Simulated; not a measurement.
# NbRu (P4/mmm): check of PAW against all-electron LAPW from a Python script

How well does PAW follow the all-electron answer for NbRu (P4/mmm)? Aim: a check of PAW against all-electron LAPW, for NbRu (P4/mmm), run from a script.

Computed with an electronic-structure code through its Python package. The levels of theory stand in the script.

## 1. The structure

The structure is tetragonal, space group P4/mmm (No. 123). Conventional cell: a = 3.000 Å, b = 3.000 Å, c = 3.380 Å, α = 90.00°, β = 90.00°, γ = 90.00°. Nb (site symmetry 4/mmm) has 8 Ru at 2.71 Å and 4 Nb at 3.00 Å as nearest neighbours. Around Ru (site symmetry 4/mmm) lie 8 Nb at 2.71 Å and 4 Ru at 3.00 Å.

No structure file is read: the coordinates are typed or built in the script.

## 2. Script

The input, paw_lapw_nbru.py:

```python
'''PAW against all-electron LAPW for NbRu.'''

import dft
import numpy as np
from pymatgen.core import Lattice, Structure
from pymatgen.io.ase import AseAtomsAdaptor


def count_gap(report):
    # lowest empty less highest filled band, counting bands; zero where they overlap
    return max(report.get('gap_by_band_count_ev') or 0.0, 0.0)

pmg_structure = Structure(
    Lattice([[3.0, 0.0, 0.0], [0.0, 3.0, 0.0], [0.0, 0.0, 3.38]]),
    ['Nb', 'Ru'],
    [
        [0.0, 0.0, 0.0],
        [0.5, 0.5, 0.5],
    ],
)
nbru = dft.Crystal.from_ase(AseAtomsAdaptor.get_atoms(pmg_structure))

job = (
    nbru.calculation()
    .functional(dft.Functional.LDA)
    .kpoints(11, 11, 10)
    .occupations('Fermi-Dirac', width=100 * dft.meV)  # smearing steadies the SCF of a metal
    .stress()  # positive in compression
    .forces()  # eV per angstrom
    .band_table()  # levels at the mesh points
)
variants = {
    'PAW': job.pseudopotentials('paw'),
    'LAPW': job.pseudopotentials('all_electron', lapw=True),
}
# totals differ by the cores that each treatment holds, so compare what does not depend on them
rows = []
for label, variant in variants.items():
    report = variant.run(threads=1).report
    levels = np.array(report['eigenvalues_ev'][0]) - report['fermi_energy_ev']
    print(label, 'levels at the first k-point near E_F:', np.round(levels[np.abs(levels) < 5], 3))
    rows.append((label, report['n_electrons'], np.trace(report['stress_gpa']) / 3, count_gap(report)))
print('     treatment  electrons in bands           P GPa  gap by band count eV')
for row in rows:
    print(f'{str(row[0]):>14s}  {row[1]:18.1f}  {row[2]:14.3f}  {row[3]:20.3f}')
```

## 3. What the engine is handed

The package turns the script's settings into the engine's input (first run):

```yaml
crystal:
  lattice:
    - [3.0, 0.0, 0.0]
    - [0.0, 3.0, 0.0]
    - [0.0, 0.0, 3.38]
  atoms:
    - { symbol: Nb, position: [0.0, 0.0, 0.0] }
    - { symbol: Ru, position: [0.5, 0.5, 0.5] }
kpoints:
  mp_grid:
    grid: [11, 11, 10]
hamiltonian:
  xc: lda
  pseudopotentials:
    kind: paw
scf:
  occupations:
    method: fermi_dirac
    width: 0.1
output:
  forces: true
  stress: true
  eigenvalues: true
```

## 4. The run

Command:

```console
$ python paw_lapw_nbru.py
```

The log of the run:

```text
DeckWarning: basis.ecutwfc = 420 eV, auto-derived from the records' recommended cutoffs: set by Nb (normal level)
PAW levels at the first k-point near E_F: [-2.362 -2.362 -1.342  0.244  1.725  3.849  4.062  4.062]
LAPW levels at the first k-point near E_F: [-2.362 -2.362 -1.342  0.246  1.727  3.853  4.066  4.066]
     treatment  electrons in bands           P GPa  gap by band count eV
           PAW                29.0          -0.301                 0.000
          LAPW                63.0          -0.255                 0.000
```

(Warnings from the package without file and line.)

Wall time 63 s (1 thread of Arm Neoverse V1, shared host); peak memory 0.88 GiB.

## 5. What changed from run to run

The engine's inputs for the other runs:

Run 2, against run 1:

```diff
@@ -15 +15,2 @@
-    kind: paw
+    kind: all_electron
+    lapw: {}
```

## 6. What each run gave

From the records of these 2 runs:

```csv
run,potentials,energy (eV/atom),pressure (GPa),SCF cycles,CPU time (s)
1,paw,-5100.6257,-0.30,6,3.5
2,all_electron,-113505.7296,-0.26,11,58
```

Energies are free energies F = E - TS of the smeared occupations. Totals under unlike functionals or potentials can't be compared directly.

## 7. Outcome

```
              quantity     value
         runs compared         2
difference in pressure  0.05 GPa
```

What this shows: PAW gives -0.301 GPa and LAPW -0.255 GPa, 0.045 GPa apart. They took 3.5 and 58.1 s of processor time. Notes:
- The computed bands are complete only to about 2.2 eV above the Fermi level.
- Pressure is positive in compression; the treatments may keep other shells as core, so totals and counts of electrons can differ.
